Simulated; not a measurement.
# Mg: stress in a strained cell

Mg is deformed so: equal xy, yz and zx engineering shear strains of -1 %. What stress and forces result, by LAPW, PAW and all-electron datasets made for the crystal?

Computed with an electronic-structure code (DFT PBE, scalar-relativistic, unless a step's input says otherwise).

**1. The system as given**

The structure is cubic, space group Im-3m (No. 229). The conventional cell has a = 2.953 Å, b = 2.953 Å, c = 2.953 Å, α = 90.00°, β = 90.00°, γ = 90.00°. Mg (site symmetry m-3m) is surrounded by 8 Mg at 2.56 Å.

Coordinates:

```
CELL_PARAMETERS angstrom
-1.47650 1.47650 1.47650
1.47650 -1.47650 1.47650
1.47650 1.47650 -1.47650
ATOMIC_POSITIONS crystal
Mg 0.00000 0.00000 0.00000
```

**2. The deformed structure**

Space group Im-3m before, R-3m after.

**3. LAPW, all electrons**

File input.yaml:

```yaml
crystal:
  lattice:
    - [-1.491265, 1.4765, 1.4765]
    - [1.4765, -1.491265, 1.4765]
    - [1.4765, 1.4765, -1.491265]
  atoms:
    - { symbol: Mg, position: [0.0, 0.0, 0.0] }
kpoints:
  mp_grid: { grid: [16, 16, 16] }
  band_path:
    path:
      - [0.0, 0.0, 0.0]
      - [0.0, 0.0, 0.5]
      - [-0.5, 0.5, 0.5]
      - [-0.7524689983, 0.2475310017, 0.2475310017]
      - [0.2475310017, 0.2475310017, 0.2475310017]
      - [0.0, 0.0, 0.0]
      - [-0.5, 0.0, 0.5]
    npoints: 5
scf:
  occupations: { method: fermi_dirac, width: 0.05 }
hamiltonian:
  xc: pbe
  pseudopotentials: { kind: all_electron, lapw: { basis_error: 0.00025 } }
output:
  forces: true
  stress: true
  eigenvalues: true
```

On the command line:

```
$ dft run input.yaml --threads 1 --pin off --max-ram 3072MiB --backend cpu --events-out ev --progress --plain --runs-dir out
```

Standard output, shortened:

```text
LAPW: plane waves up to 8.004 Å⁻¹, error target 2.5e-4 eV per atom; small_component_spin mean_spin; Mg in spheres of 1.266 Å, 10 of its electrons in bands, Dirac shells []
[...]
Pseudopotentials: kind: all_electron
Pseudopotential: Mg, LAPW, valence charge 10, Koelling and Harmon's equation, gaussian nucleus
Functional definition: PBE
[...]
Crystal: 1 atoms, lattice volume = 12.874 Å³
Basis set: ecut = 244.07543862160367 eV, 123 PW (Γ), exchange–correlation at level 2
Bands: 9, of which v1, the nominal top of the filled ones, is band 5 counted from 1 (4 counted from 0)
Symmetry: 12 space group operations
Space group: R-3m (ITA 166), of the structure as read, at distance tolerance 2.3e-5 Å
k-points: 417 of 4096
[...]
SCF iter   1: F=—  HF=-5450.152883 eV  |F-HF|=—  |Δ(HF+E_count)|=         —  Δρ=1.53e-2  dr2=1.93e-2  ethr=1.93e-4  ⟨swp⟩=3.3  Hψ=29879  notcnv=0
[...]
SCF iter   5: F=-5450.138341 eV  HF=-5450.138341 eV  |F-HF|=4.75e-9  |Δ(HF+E_count)|=   2.52e-7  Δρ=3.23e-6  dr2=7.37e-10  ethr=5.27e-10  ⟨swp⟩=2.2  Hψ=9442  notcnv=0
[...]
NSCF: frozen V_eff on 31 k-points
SCF converged after 5 iterations
Free energy (F): -5450.138341 eV
[...]
E sigma→0 (E₀):  -5450.137198 eV
Entropy (-TS):   -0.002286 eV (-2.286 meV/atom)
Fermi energy:    11.450072 eV
[...]
--- Forces (eV/Å), atoms counted from 1 ---
  atom   1  Mg     0.00000000     0.00000000    -0.00000000
[...]
--- Stress (GPa, compression-positive) ---
       62.560663       1.194652       1.194652
        1.194652      62.560663       1.194652
        1.194652       1.194652      62.560663
  P = ⅓ Tr σ = 62.5607 GPa (625.607 kbar)
--- Band table (eV; the first three rows and the last of 417) ---
  k-point 0: bands = ["-64.1597", "-30.7723", "-30.7723", "-30.7699", "1.6232", "28.7727", "28.9440", "28.9440", "31.6855"]
[...]
```

Run time: 9.2 s. Hardware: 1 thread of INTEL XEON PLATINUM 8581C at 2.30GHz (Emerald Rapids), shared host; peak memory 0.42 GiB.

This run gives: pressure 62.56 GPa; no gap.

**4. PAW on the default files**

File input.yaml:

```yaml
crystal:
  lattice:
    - [-1.491265, 1.4765, 1.4765]
    - [1.4765, -1.491265, 1.4765]
    - [1.4765, 1.4765, -1.491265]
  atoms:
    - { symbol: Mg, position: [0.0, 0.0, 0.0] }
kpoints:
  mp_grid: { grid: [16, 16, 16] }
scf:
  occupations: { method: fermi_dirac, width: 0.05 }
hamiltonian:
  xc: pbe
  pseudopotentials: { kind: paw }
output:
  forces: true
  stress: true
  eigenvalues: true
  efg: { contact_densities: true }
  write_density: true
  write_potential: true
  elf: true
  volumetric_format: npy
```

On the command line:

```
$ dft run input.yaml --threads 1 --pin off --max-ram 3072MiB --backend cpu --events-out ev --progress --plain --runs-dir out
```

Standard output, shortened:

```text
[...]
Pseudopotentials: kind: paw
Pseudopotential: Mg, paw, valence charge 10, recommended cutoff 420 eV (normal)
[... 1 set-up line as earlier in the session ...]
[...]
Crystal: 1 atoms, lattice volume = 12.874 Å³
Basis set: ecut = 420 eV, 243 PW (Γ), exchange–correlation on 36×36×36 points (8 copies of the dense FFT grid, shifted against one another)
Bands: 9, of which v1, the nominal top of the filled ones, is band 5 counted from 1 (4 counted from 0)
[... 2 set-up lines as earlier in the session ...]
k-points: 417 of 4096
[...]
SCF iter   1: F=—  HF=-1922.550527 eV  |F-HF|=—  |Δ(HF+E_count)|=         —  Δρ=1.16e-3  dr2=1.42e-4  ethr=1.77e-3  ⟨swp⟩=5.2  Hψ=26008  notcnv=0
[...]
SCF iter   6: F=-1922.550524 eV  HF=-1922.550524 eV  |F-HF|=7.45e-10  |Δ(HF+E_count)|=   4.20e-9  Δρ=2.75e-6  dr2=3.00e-10  ethr=3.03e-11  ⟨swp⟩=4.9  Hψ=17601  notcnv=0
[...]
SCF converged after 6 iterations
Free energy (F): -1922.550524 eV
[...]
E sigma→0 (E₀):  -1922.549379 eV
Entropy (-TS):   -0.002289 eV (-2.289 meV/atom)
Fermi energy:    11.921027 eV
[...]
--- Forces (eV/Å), atoms counted from 1 ---
  atom   1  Mg     0.00000000    -0.00000000     0.00000000
[...]
--- Stress (GPa, compression-positive) ---
       62.626946       1.194804       1.194804
        1.194804      62.626946       1.194804
        1.194804       1.194804      62.626946
  P = ⅓ Tr σ = 62.6269 GPa (626.269 kbar)
--- PAW observables at the nuclei: V_zz in 10²¹ V/m², potentials from the cell's mean, atoms counted from 1 ---
  atom   1  Mg V_zz =    +0.039735   η = 0.0000   by run symmetry: allowed
            electrostatic potential = -1105.823567 V   contact ρ = 7802.665411 e/Å³
--- Band table (eV; the first three rows and the last of 417) ---
  k-point 0: bands = ["-63.6587", "-30.2634", "-30.2634", "-30.2612", "2.0935", "29.2443", "29.4152", "29.4152", "32.1573"]
[...]
```

Run time: 2.5 s. Hardware: 1 thread of INTEL XEON PLATINUM 8581C at 2.30GHz (Emerald Rapids), shared host; peak memory 0.38 GiB.

Result: pressure 62.63 GPa; no gap; Vzz Mg 0.04 (η = 0.00) (10²¹ V/m²).

The fields are shown in the conventional cell of this run's space group, carried over from its grid by interpolation.

Density in a lattice plane of the grid's cell (edges 4.20 and 2.53 Å, at 0.000 of the third edge), which holds Mg.

Ten even steps from ' ' (0.18 e/Å³) to '@' (31.41 e/Å³):
```
##++::                                      ::++
::..                                          ..
                                                
                                                
                                                
                                                
                                                
                                                
                                                
::..                                          ..
##++::                                      ::++
@@##==..                                  ..==##
```
Columns run along the first of these edges and rows up along the second, over one cell in 24 and 12 even steps from the bottom left corner. Atoms in the plane (fractional): Mg at (0.00, 0.00).

ELF in the same plane.

Values, 8 rows by 12 columns:
```
0.35 0.39 0.14 0.27 0.61 0.62 0.58 0.62 0.61 0.27 0.14 0.39
0.29 0.16 0.11 0.45 0.61 0.54 0.47 0.54 0.61 0.45 0.11 0.16
0.12 0.18 0.40 0.61 0.61 0.49 0.40 0.49 0.61 0.61 0.40 0.18
0.38 0.47 0.61 0.66 0.62 0.48 0.38 0.48 0.62 0.66 0.61 0.47
0.12 0.18 0.40 0.61 0.61 0.49 0.40 0.49 0.61 0.61 0.40 0.18
0.29 0.16 0.11 0.45 0.61 0.54 0.47 0.54 0.61 0.45 0.11 0.16
0.35 0.39 0.14 0.27 0.61 0.62 0.58 0.62 0.61 0.27 0.14 0.39
0.19 0.37 0.21 0.21 0.61 0.65 0.63 0.65 0.61 0.21 0.21 0.37
```
Columns run along the first of these edges and rows up along the second, over one cell in 12 and 8 even steps from the bottom left corner. Atoms in the plane (fractional): Mg at (0.00, 0.00).

Both are smooth fields of the valence electrons: close to the nuclei they are not physical.

Maxima of ELF outside the ion cores: 0.66 between the atoms, 1.6 Å from Mg.

**5. Datasets made for this crystal**

input.yaml, as its differences from that of step 4:

```diff
@@ -13,3 +13,3 @@
   xc: pbe
-  pseudopotentials: { kind: paw }
+  pseudopotentials: { kind: all_electron, datasets: crystal }
 output:
@@ -19,5 +19 @@
   efg: { contact_densities: true }
-  write_density: true
-  write_potential: true
-  elf: true
-  volumetric_format: npy
```

On the command line:

```
$ dft run input.yaml --threads 1 --pin off --max-ram 3072MiB --backend cpu --events-out ev --progress --plain --runs-dir out
```

Standard output, shortened:

```text
[...]
[... 1 set-up line as earlier in the session ...]
Pseudopotential: Mg, paw, valence charge 10, recommended cutoff 160 eV (normal), Koelling and Harmon's equation, gaussian nucleus
[... 1 set-up line as earlier in the session ...]
[...]
Crystal: 1 atoms, lattice volume = 12.874 Å³
Basis set: ecut = 160 eV, 55 PW (Γ), exchange–correlation on 24×24×24 points (8 copies of the dense FFT grid, shifted against one another)
Bands: 5, of which v1, the nominal top of the filled ones, is band 1 counted from 1 (0 counted from 0)
[... 2 set-up lines as earlier in the session ...]
k-points: 417 of 4096
[...]
SCF iter   1: F=—  HF=-5450.147933 eV  |F-HF|=—  |Δ(HF+E_count)|=         —  Δρ=2.09e-2  dr2=5.48e-2  ethr=2.67e-3  ⟨swp⟩=3.1  Hψ=13173  notcnv=0
[...]
Fermi energy:    11.450095 eV
[...]
  The terms above E_closure are by the made datasets' own strengths, without shells solved beside the bands.
--- Forces (eV/Å), atoms counted from 1 ---
  atom   1  Mg     0.00000000    -0.00000000     0.00000000
[...]
--- Stress (GPa, compression-positive) ---
       62.561688       1.194604       1.194604
        1.194604      62.561688       1.194604
        1.194604       1.194604      62.561688
  P = ⅓ Tr σ = 62.5617 GPa (625.617 kbar)
  It holds what live shells' own plane waves past their cutoff add
--- PAW observables at the nuclei: V_zz in 10²¹ V/m², potentials from the cell's mean, atoms counted from 1 ---
  atom   1  Mg V_zz =    +0.033072   η = 0.0000   by run symmetry: allowed
            electrostatic potential = -1105.637399 V   contact ρ = 7806.961552 e/Å³
--- Band table (eV; the first three rows and the last of 417) ---
  k-point 0: bands = ["1.6232", "28.7731", "28.9445"]
[...]
```

Run time: 2.9 s. Hardware: 1 thread of INTEL XEON PLATINUM 8581C at 2.30GHz (Emerald Rapids), shared host; peak memory 0.35 GiB.

Read from it: pressure 62.56 GPa; no gap; Vzz Mg 0.03 (η = 0.00) (10²¹ V/m²).

**6. Stress and forces compared**

Stress (GPa, compression positive):

```
          method     xx     yy     zz    yz    xz    xy
            LAPW  62.56  62.56  62.56  1.19  1.19  1.19
             PAW  62.63  62.63  62.63  1.19  1.19  1.19
crystal datasets  62.56  62.56  62.56  1.19  1.19  1.19
```

```
          method  pressure (GPa)  Vzz Mg (10²¹ V/m²)  SCF cycles, all passes
            LAPW           62.56                   –                       5
             PAW           62.63                0.04                       6
crystal datasets           62.56                0.03                       5
```

**7. What came out**

| quantity | value |
| --- | --- |
| pressure | LAPW 62.56, PAW 62.63, crystal datasets 62.56 GPa |
| largest shear or deviatoric stress (LAPW) | 1.19 GPa |

**Reading.** The largest part of the stress beyond the pressure is 1.19 GPa in size. No run of the undeformed cell stands beside it, so the pressure holds what the given cell had before the change. PAW: stress within 0.07 GPa of LAPW. Crystal datasets: stress within 0.01 GPa of LAPW.
